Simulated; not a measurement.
# GeSb4Te4: As on a Sb site

What does As on a Sb site do to the electrons of GeSb4Te4 (P-3m1 host)? The defect is relaxed in a supercell and its densities are compared with the perfect crystal's.

Method: DFT PBE, scalar-relativistic, plane waves, PAW.

### 1 The structure to begin with

The structure is trigonal, space group P-3m1 (No. 164). The conventional cell has a = 4.334 Å, b = 4.334 Å, c = 17.367 Å, α = 90.00°, β = 90.00°, γ = 120.00°. Around Ge (site symmetry -3m) lie 6 Te at 3.03 Å. Sb (site symmetry 3m) has 3 Sb at 2.94 Å in its first shell of neighbours. Sb (site symmetry 3m) has 6 Te at 3.03 to 3.21 Å in its first shell of neighbours. Te (site symmetry 3m) is surrounded by 3 Ge at 3.03 Å and 3 Sb at 3.21 Å. Te (site symmetry 3m) is surrounded by 3 Sb at 3.03 Å.

Structure file:

```xyz
36
Lattice="8.6685 0.0000 0.0000 -4.3342 7.5071 0.0000 0.0000 0.0000 17.3673" Properties=species:S:1:pos:R:3 pbc="T T T"
Ge    0.0000    0.0000    0.0000
Ge   -2.1671    3.7536    0.0000
Ge    4.3342    0.0000    0.0000
Ge    2.1671    3.7536    0.0000
Sb    0.0000    2.5024    9.4569
Sb   -2.1671    6.2559    9.4569
Sb    4.3343    2.5024    9.4569
Sb    2.1671    6.2559    9.4569
Sb    2.1671    1.2512    7.9105
Sb    0.0000    5.0048    7.9105
Sb    6.5014    1.2512    7.9105
Sb    4.3342    5.0048    7.9105
Sb    2.1671    1.2512   13.6471
Sb    0.0000    5.0048   13.6471
Sb    6.5014    1.2512   13.6471
Sb    4.3342    5.0048   13.6471
Sb    0.0000    2.5024    3.7203
Sb   -2.1671    6.2559    3.7203
Sb    4.3343    2.5024    3.7203
Sb    2.1671    6.2559    3.7203
Te    0.0000    2.5024   15.6618
Te   -2.1671    6.2559   15.6618
Te    4.3343    2.5024   15.6618
Te    2.1671    6.2559   15.6618
Te    2.1671    1.2512    1.7055
Te    0.0000    5.0048    1.7055
Te    6.5014    1.2512    1.7055
Te    4.3342    5.0048    1.7055
Te    0.0000    0.0000   11.9352
Te   -2.1671    3.7536   11.9352
Te    4.3342    0.0000   11.9352
Te    2.1671    3.7536   11.9352
Te    0.0000    0.0000    5.4321
Te   -2.1671    3.7536    5.4321
Te    4.3342    0.0000    5.4321
Te    2.1671    3.7536    5.4321
```

The runs take a perfect supercell of 36 atoms; the defect goes to fractional position (0.167, 0.333, 0.544).

### 2 The perfect supercell

input.yaml reads:

```yaml
crystal:
  lattice:
    - [8.668499, 0.0, 0.0]
    - [-4.334249, 7.50714, 0.0]
    - [0.0, 0.0, 17.367316]
  atoms:
    - { symbol: Ge, position: [0.0, 0.0, 0.0] }
    - { symbol: Ge, position: [0.0, 0.5, 0.0] }
    - { symbol: Ge, position: [0.5, 0.0, 0.0] }
    - { symbol: Ge, position: [0.5, 0.5, 0.0] }
    - { symbol: Sb, position: [0.166667, 0.333333, 0.54452] }
    - { symbol: Sb, position: [0.166667, 0.833333, 0.54452] }
    - { symbol: Sb, position: [0.666667, 0.333333, 0.54452] }
    - { symbol: Sb, position: [0.666667, 0.833333, 0.54452] }
    - { symbol: Sb, position: [0.333333, 0.166667, 0.45548] }
    - { symbol: Sb, position: [0.333333, 0.666667, 0.45548] }
    - { symbol: Sb, position: [0.833333, 0.166667, 0.45548] }
    - { symbol: Sb, position: [0.833333, 0.666667, 0.45548] }
    - { symbol: Sb, position: [0.333333, 0.166667, 0.78579] }
    - { symbol: Sb, position: [0.333333, 0.666667, 0.78579] }
    - { symbol: Sb, position: [0.833333, 0.166667, 0.78579] }
    - { symbol: Sb, position: [0.833333, 0.666667, 0.78579] }
    - { symbol: Sb, position: [0.166667, 0.333333, 0.21421] }
    - { symbol: Sb, position: [0.166667, 0.833333, 0.21421] }
    - { symbol: Sb, position: [0.666667, 0.333333, 0.21421] }
    - { symbol: Sb, position: [0.666667, 0.833333, 0.21421] }
    - { symbol: Te, position: [0.166667, 0.333333, 0.9018] }
    - { symbol: Te, position: [0.166667, 0.833333, 0.9018] }
    - { symbol: Te, position: [0.666667, 0.333333, 0.9018] }
    - { symbol: Te, position: [0.666667, 0.833333, 0.9018] }
    - { symbol: Te, position: [0.333333, 0.166667, 0.0982] }
    - { symbol: Te, position: [0.333333, 0.666667, 0.0982] }
    - { symbol: Te, position: [0.833333, 0.166667, 0.0982] }
    - { symbol: Te, position: [0.833333, 0.666667, 0.0982] }
    - { symbol: Te, position: [0.0, 0.0, 0.687221] }
    - { symbol: Te, position: [0.0, 0.5, 0.687221] }
    - { symbol: Te, position: [0.5, 0.0, 0.687221] }
    - { symbol: Te, position: [0.5, 0.5, 0.687221] }
    - { symbol: Te, position: [0.0, 0.0, 0.312779] }
    - { symbol: Te, position: [0.0, 0.5, 0.312779] }
    - { symbol: Te, position: [0.5, 0.0, 0.312779] }
    - { symbol: Te, position: [0.5, 0.5, 0.312779] }
basis:
  ecutwfc: 420
  fft_grid_basis: typed
kpoints:
  mp_grid: { grid: [3, 3, 1] }
hamiltonian:
  xc: pbe
  pseudopotentials: { kind: paw }
scf:
  occupations: { method: gaussian, width: 0.05 }
output:
  forces: true
  stress: false
  eigenvalues: true
  bader: false
  write_density: true
  volumetric_format: npy
```

On the command line:

```
$ dft run input.yaml --threads 8 --pin off --max-ram 16384MiB --backend cpu --events-out ev --progress --plain --runs-dir out
```

What it wrote, cut to the lines that bear on the results:

```text
Warning: the atoms were moved onto the symmetric positions of the space group found under crystal.symmetry.tolerance 1.0e-5 (fractional; no operation is sought that the atoms, as they stand in a round, miss by more than twice it, and no atom is moved by as much as it), and the run uses [...]
Warning: RAYON_NUM_THREADS=8 ignored (pool sized by the plan → 8); use --threads N
[...]
Pseudopotentials: kind: paw
Pseudopotential: Ge, paw, valence charge 14, recommended cutoff 420 eV (normal), Ge.paw
Pseudopotential: Sb, paw, valence charge 15, recommended cutoff 420 eV (normal), Sb.paw
Pseudopotential: Te, paw, valence charge 16, recommended cutoff 420 eV (normal), Te.paw
Functional definition: PBE
[...]
Crystal: 36 atoms, lattice volume = 1130.189 Å³
[...]
SCF iter   9: F=-232614.122148 eV  HF=-232614.122148 eV  |F-HF|=1.00e-8  |Δ(HF+E_count)|=   5.29e-8  Δρ=9.49e-7  dr2=1.54e-8  ethr=1.81e-11  ⟨swp⟩=11.3  Hψ=4524  notcnv=0
[...]
SCF converged after 9 iterations
Free energy (F): -232614.122148 eV
[...]
E sigma→0 (E₀):  -232614.119752 eV
Entropy (-TS):   -0.004792 eV (-0.133 meV/atom)
Fermi energy:    9.324766 eV
[...]
--- Forces (eV/Å), atoms counted from 1 ---
  atom   1  Ge     0.00000000    -0.00000000     0.00000000
  atom   2  Ge     0.00000000     0.00000000     0.00000000
  atom   3  Ge    -0.00000000     0.00000000    -0.00000000
  atom   4  Ge     0.00000000     0.00000000    -0.00000000
  atom   5  Sb    -0.00000000     0.00000000    -0.00869040
  atom   6  Sb    -0.00000000     0.00000000    -0.00869040
  atom   7  Sb    -0.00000000     0.00000000    -0.00869040
  atom   8  Sb    -0.00000000     0.00000000    -0.00869040
[...]
--- Band table (eV) ---
[...]
```

Wall time 12 s (8 threads of Arm Neoverse V2, shared host); peak memory 4.9 GiB.

(Part 1 of 3 ends here.)
